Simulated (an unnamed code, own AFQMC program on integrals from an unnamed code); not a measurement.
# AlBGeH (quartet): quantum Monte Carlo beside coupled cluster at distance Al1–H4 = 2.582 Å, cc-pVDZ, part 2 of 2

unnamed code, Gaussian basis, and an in-house AFQMC program on its integrals; all values are calculated; cc-pVDZ, frozen cores.

### 12 CCSD(T) on UHF

in.yaml reads:

```yaml
crystal:
  periodic: [false, false, false]
  atoms:
    - {symbol: Al, position_ang: [0.000000, 0.224693, 1.697052]}
    - {symbol: Ge, position_ang: [0.000000, 0.140039, -0.751284]}
    - {symbol: B, position_ang: [0.000000, -1.567305, 0.417749]}
    - {symbol: H, position_ang: [0.000000, 0.703536, 4.234262]}
basis:
  gaussian: {orbitals: cc-pVDZ}
magnetization: {spin_polarized: true, initial_magnetization: 3}
correlation: {method: ccsd_t, electrons: outside_noble_gas, hamiltonian_folder: ham}
```

Command:

```console
> dft run in.yaml --threads 1 --pin off --events-out ev --progress --plain --max-ram 1382MiB
```

The program printed, shortened:

```text
Functional definition: HF
  name "HF"
  cite "Fock, Z. Phys. 61, 126 (1930) doi:10.1007/BF01340294"
  parent pbe
[...]
686 factors; integrals over basis functions are off by at most 8.1e-4 eV
[...]
mean field -63737.50673186 eV, -2342.3101695620 hartree, gradient 3.4e-6 eV, S^2 4.448544; 28 other end points of the search recorded, 0 dependent functions left out
determinant -63737.50673186 eV, -2342.3101695620 hartree, with singles and doubles -63743.17616203 eV, -2342.5185172779 hartree
determinant -63737.50041579 eV, -2342.3099374508 hartree, with singles and doubles -63743.05154804 eV, -2342.5139377982 hartree
determinant -63736.81513196 eV, -2342.2847537347 hartree, with singles and doubles -63742.68938958 eV, -2342.5006287204 hartree
determinant -63736.79069705 eV, -2342.2838557681 hartree, with singles and doubles -63742.76106053 eV, -2342.5032625791 hartree
[...]
determinant -63736.81513196 eV, -2342.2847537347 hartree, with singles and doubles -63742.74382358 eV, -2342.5026291330 hartree
determinant -63736.79069705 eV, -2342.2838557681 hartree, with singles and doubles -63742.77888509 eV, -2342.5039176197 hartree
determinant -63736.40726012 eV, -2342.2697647209 hartree, with singles and doubles -63742.90859828 eV, -2342.5086844917 hartree
determinant -63736.99481470 eV, -2342.2913569536 hartree, with singles and doubles -63743.25863824 eV, -2342.5215482229 hartree
20 core orbitals not correlated: weight in the atoms' cores, before any rotation towards them, 1.000 or more for the frozen orbitals, at most 0.000 for the correlated occupied ones
reference -63737.50673186 eV, -2342.3101695620 hartree; 7, 4 occupied and 37, 40 virtual orbitals, 686 factors
second order -4.57819831 eV of doubles, -0.00000000 eV of singles
cycle   1  -5.73659049 eV  change    2.5e-6 eV  update   5.8e-6
perturbative correction -0.37966015 eV, -0.0139522532 hartree
Total energy: -63743.62298250 eV, -2342.5349376274 hartree
```

Run time: 43 s. Hardware: 1 thread of Intel Xeon 6975P-C (Granite Rapids), shared host.

From the report: ⟨S²⟩ of the determinant 4.449 (pure quartet: 3.75); correlation -6.1163 eV; T1 0.067; largest double amplitude 0.11. The determinant of CCSD(T) (⟨S²⟩ 4.45) is far from a pure spin state, so its energy mixes those of several spin states; high orders of coupled cluster remove much of that, low ones don't.

This run also writes the integrals to the folder ham.

### 13 CCSDT(Q) on UHF

in.yaml: that of step 12 with these lines changed.

```diff
@@ -10,2 +10,2 @@
 magnetization: {spin_polarized: true, initial_magnetization: 3}
-correlation: {method: ccsd_t, electrons: outside_noble_gas, hamiltonian_folder: ham}
+correlation: {method: ccsdt_q, electrons: outside_noble_gas}
```

Launched as before.

The program printed, shortened:

```text
Functional definition: HF
  name "HF"
  cite "Fock, Z. Phys. 61, 126 (1930) doi:10.1007/BF01340294"
  parent pbe
[...]
1241 factors; integrals over basis functions are off by at most 2.5e-7 eV
[...]
mean field -63737.50680248 eV, -2342.3101721573 hartree, gradient 5.2e-6 eV, S^2 4.448544; 30 other end points of the search recorded, 0 dependent functions left out
determinant -63737.50680248 eV, -2342.3101721573 hartree, with singles and doubles -63743.17624034 eV, -2342.5185201560 hartree
determinant -63737.50048907 eV, -2342.3099401437 hartree, with singles and doubles -63743.05162845 eV, -2342.5139407534 hartree
determinant -63736.81520615 eV, -2342.2847564611 hartree, with singles and doubles -63742.68946698 eV, -2342.5006315649 hartree
determinant -63736.79077135 eV, -2342.2838584988 hartree, with singles and doubles -63742.76113455 eV, -2342.5032652995 hartree
[...]
determinant -63736.78941491 eV, -2342.2838086505 hartree, with singles and doubles -63742.78112094 eV, -2342.5039997857 hartree
determinant -63736.40733183 eV, -2342.2697673564 hartree, with singles and doubles -63742.90866245 eV, -2342.5086868497 hartree
determinant -63736.99488499 eV, -2342.2913595366 hartree, with singles and doubles -63743.25871715 eV, -2342.5215511225 hartree
20 core orbitals not correlated: weight in the atoms' cores, before any rotation towards them, 1.000 or more for the frozen orbitals, at most 0.000 for the correlated occupied ones
reference -63737.50680248 eV, -2342.3101721573 hartree; 7, 4 occupied and 37, 40 virtual orbitals, 1241 factors
second order -4.57821738 eV of doubles, -0.00000000 eV of singles
cycle   1  -5.14143445 eV  change   -5.6e-1 eV  update   1.1e-1
[...]
cycle  41  -6.23807537 eV  change    1.2e-6 eV  update   1.2e-6
perturbative correction -0.04818308 eV, -0.0017706956 hartree
Total energy: -63743.79306094 eV, -2342.5411878946 hartree
```

Run time: 1.7 min. Hardware: 1 thread of Intel Xeon 6975P-C (Granite Rapids), shared host; peak memory 0.51 GiB.

From the report: ⟨S²⟩ of the determinant 4.449 (pure quartet: 3.75); correlation -6.2863 eV; T1 0.089; largest double amplitude 0.17. The determinant of CCSDT(Q) (⟨S²⟩ 4.45) is far from a pure spin state, so its energy mixes those of several spin states; high orders of coupled cluster remove much of that, low ones don't.

### 14 Phaseless AFQMC, CISD trial on UHF

It reads the integrals that the CCSD(T) run on this determinant wrote.

Command:

```console
> afqmc ham --method phaseless --trial cisd --walkers 60 --populations 1 --least-time 40 --time-step 0.005 --steps-per-block 50 --equilibration-blocks 40 --max-blocks 300 --target-error 0.0008 --factor-cut 1e-05 --start spin_pure --seed 7618 --release-times 0.24,0.51,0.99,1.62,2.4 --release-step 0.03 --release-every 4 --taylor-order 6
```

The program printed:

```text
orbitals 44  electrons 7 4  factors 352 of 686
reference energy -2342.31016956 Eh
CCSD correlation -0.21081553 Eh in 22 cycles, weight of the determinant in the CISD state 0.7207
energy of the start -2342.483284 Eh
 block  time / (1/Eh)  mean weight  energy / Eh
     1     0.250  0.9990  -2342.494221
     2     0.500  0.9995  -2342.504851
     3     0.750  0.9974  -2342.507577
     4     1.000  1.0006  -2342.519284
     5     1.250  0.9971  -2342.526602
     6     1.500  1.0015  -2342.527788
     7     1.750  1.0003  -2342.528792
     8     2.000  0.9989  -2342.526774
     9     2.250  1.0012  -2342.533847
    10     2.500  0.9998  -2342.525145
    17     4.250  0.9998  -2342.528590
    25     6.250  1.0008  -2342.547955
    33     8.250  1.0005  -2342.534028
    41    10.250  0.9998  -2342.527005
    49    12.250  0.9972  -2342.530697
    57    14.250  0.9988  -2342.539773
    65    16.250  0.9987  -2342.535458
    73    18.250  0.9995  -2342.543688
    81    20.250  0.9941  -2342.528508
    89    22.250  1.0015  -2342.542266
    97    24.250  1.0012  -2342.541922
   105    26.250  0.9994  -2342.547372
   113    28.250  1.0015  -2342.545050
   121    30.250  1.0016  -2342.539493
   129    32.250  0.9998  -2342.534177
   137    34.250  1.0000  -2342.542200
   145    36.250  0.9992  -2342.539693
   153    38.250  0.9985  -2342.539865
   161    40.250  1.0000  -2342.533585
   169    42.250  0.9993  -2342.529098
   177    44.250  0.9989  -2342.535520
   185    46.250  0.9998  -2342.542712
   193    48.250  0.9994  -2342.535490
   201    50.250  0.9995  -2342.558633
   209    52.250  0.9989  -2342.550143
   217    54.250  1.0010  -2342.534744
   225    56.250  0.9995  -2342.534419
   233    58.250  0.9988  -2342.545310
   241    60.250  1.0014  -2342.536895
   249    62.250  0.9993  -2342.545543
   257    64.250  0.9987  -2342.546601
   265    66.250  0.9989  -2342.534800
   273    68.250  1.0016  -2342.550288
   281    70.250  1.0011  -2342.543459
   289    72.250  0.9991  -2342.544409
   297    74.250  1.0025  -2342.540799
   305    76.250  0.9998  -2342.535405
   313    78.250  0.9997  -2342.548860
   321    80.250  1.0001  -2342.535413
   329    82.250  1.0002  -2342.533021
   337    84.250  0.9991  -2342.558844
blocks merged  error / Eh  count
     1  0.000460  300
     2  0.000599  150
     4  0.000759  75
     8  0.000898  37
    16  0.000940  18
    32  0.000876  9
released: time / (1/Eh)  energy / Eh  error  mean overlap
  0.24  -2342.540037  0.001132  0.9967
  0.51  -2342.539939  0.000991  0.9953
  0.99  -2342.539625  0.001015  0.9991
  1.62  -2342.539460  0.001194  1.0131
  2.40  -2342.541574  0.001173  0.9930
energy -2342.539531 +/- 0.000940 Eh
```

Energy -63743.7480 ± 0.0256 eV. Caveats: constraint bias not in the error.

### 15 Phaseless AFQMC, single-determinant trial on UHF

It reads the integrals that the CCSD(T) run on this determinant wrote.

Command:

```console
> afqmc ham --method phaseless --trial hf --walkers 120 --populations 1 --least-time 40 --time-step 0.005 --steps-per-block 20 --equilibration-blocks 160 --max-blocks 600 --target-error 0.0024000000000000002 --factor-cut 1e-05 --start spin_pure --seed 7704 --taylor-order 6
```

The program printed:

```text
orbitals 44  electrons 7 4  factors 352 of 686
reference energy -2342.31016956 Eh
CCSD correlation -0.21081553 Eh in 22 cycles, weight of the determinant in the CISD state 0.7207
energy of the start -2342.320889 Eh
 block  time / (1/Eh)  mean weight  energy / Eh
     1     0.100  1.0007  -2342.345561
     2     0.200  1.0014  -2342.367641
     3     0.300  1.0012  -2342.388584
     4     0.400  1.0004  -2342.407272
     5     0.500  1.0020  -2342.417382
     6     0.600  1.0010  -2342.426486
     7     0.700  0.9999  -2342.435460
     8     0.800  1.0002  -2342.449910
     9     0.900  0.9980  -2342.457806
    10     1.000  1.0012  -2342.466915
    15     1.500  1.0002  -2342.506909
    29     2.900  1.0007  -2342.525556
    43     4.300  1.0012  -2342.544170
    57     5.700  0.9995  -2342.547879
    71     7.100  0.9991  -2342.536691
    85     8.500  1.0010  -2342.539852
    99     9.900  0.9984  -2342.535463
   113    11.300  1.0008  -2342.528424
   127    12.700  0.9998  -2342.525690
   141    14.100  1.0017  -2342.550041
   155    15.500  1.0010  -2342.571132
   169    16.900  1.0002  -2342.514699
   183    18.300  1.0001  -2342.550650
   197    19.700  0.9994  -2342.537769
   211    21.100  1.0001  -2342.550432
   225    22.500  1.0000  -2342.537629
   239    23.900  1.0007  -2342.560714
   253    25.300  0.9994  -2342.533580
   267    26.700  1.0009  -2342.536942
   281    28.100  0.9994  -2342.522516
   295    29.500  1.0007  -2342.528490
   309    30.900  0.9999  -2342.542451
   323    32.300  1.0009  -2342.552347
   337    33.700  0.9993  -2342.541230
   351    35.100  1.0009  -2342.518855
   365    36.500  0.9996  -2342.525484
   379    37.900  0.9991  -2342.542359
   393    39.300  0.9980  -2342.516195
   407    40.700  1.0003  -2342.522875
   421    42.100  1.0012  -2342.562453
   435    43.500  1.0011  -2342.540206
   449    44.900  1.0000  -2342.532944
   463    46.300  1.0007  -2342.524368
   477    47.700  0.9985  -2342.527874
   491    49.100  1.0011  -2342.552735
   505    50.500  0.9991  -2342.544865
   519    51.900  0.9993  -2342.530775
   533    53.300  0.9994  -2342.544183
   547    54.700  1.0021  -2342.527993
blocks merged  error / Eh  count
     1  0.000751  400
     2  0.001020  200
     4  0.001374  100
     8  0.001693  50
    16  0.002137  25
    32  0.002548  12
energy -2342.536528 +/- 0.002137 Eh
```

Hardware: 1 thread of Intel Xeon 6975P-C (Granite Rapids), shared host.

Energy -63743.6663 ± 0.0581 eV. The run doesn't count as converged. Caveats: constraint bias not in the error; error not settled.

### 16 AFQMC on the ladder

On the ROHF determinant, counted from CCSDT(Q) (a yardstick, not exact):

```csv
level,energy (eV),from CCSDT(Q) (kJ/mol),statistical error (kJ/mol)
HF,-63736.8296,+671.6,
MP2,-63742.0670,+166.3,
CCSD,-63743.2568,+51.5,
CCSD(T),-63743.6710,+11.5,
CCSDT(Q),-63743.7902,0.0,
"Phaseless AFQMC, CISD trial, step 0.005, 60 walkers",-63743.7487,+4.0,2.5
"Phaseless AFQMC, single-determinant trial, step 0.005, 120 walkers",-63743.4751,+30.4,7.3
```

On the UHF determinant, counted from CCSDT(Q) (a yardstick, not exact):

```csv
level,energy (eV),from CCSDT(Q) (kJ/mol),statistical error (kJ/mol)
HF,-63737.5067,+606.5,
MP2,-63742.0849,+164.8,
CCSD,-63743.2433,+53.0,
CCSD(T),-63743.6230,+16.4,
CCSDT(Q),-63743.7931,0.0,
"Phaseless AFQMC, CISD trial, step 0.005, 60 walkers",-63743.7480,+4.4,2.5
```

The functionals' totals stand on their own zeros and serve differences with other points: PBE -63787.135 eV; r2SCAN -63798.874 eV; PBE0 -63789.090 eV; B3LYP -63802.050 eV; wB97M-V -63796.024 eV; B2PLYP -63784.573 eV.

### 17 Results

This closing draws on all 2 parts.

| quantity | value |
| --- | --- |
| CCSD(T) on ROHF from CCSDT(Q) | +11.5 kJ/mol |
| Phaseless AFQMC, CISD trial on ROHF from CCSDT(Q) | +4.0 ± 2.5 kJ/mol |
| Phaseless AFQMC, single-determinant trial on ROHF from CCSDT(Q) | +30.4 ± 7.3 kJ/mol |
| CCSD(T) on UHF from CCSDT(Q) | +16.4 kJ/mol |
| Phaseless AFQMC, CISD trial on UHF from CCSDT(Q) | +4.4 ± 2.5 kJ/mol |

**Reading.** On ROHF the phaseless walk with the CISD trial lies +4.0 kJ/mol from CCSDT(Q), within three error bars. On UHF the phaseless walk with the CISD trial lies +4.4 kJ/mol from CCSDT(Q), within three error bars. Error bars are statistical and leave out the constraint, the time step and what remains of the start.
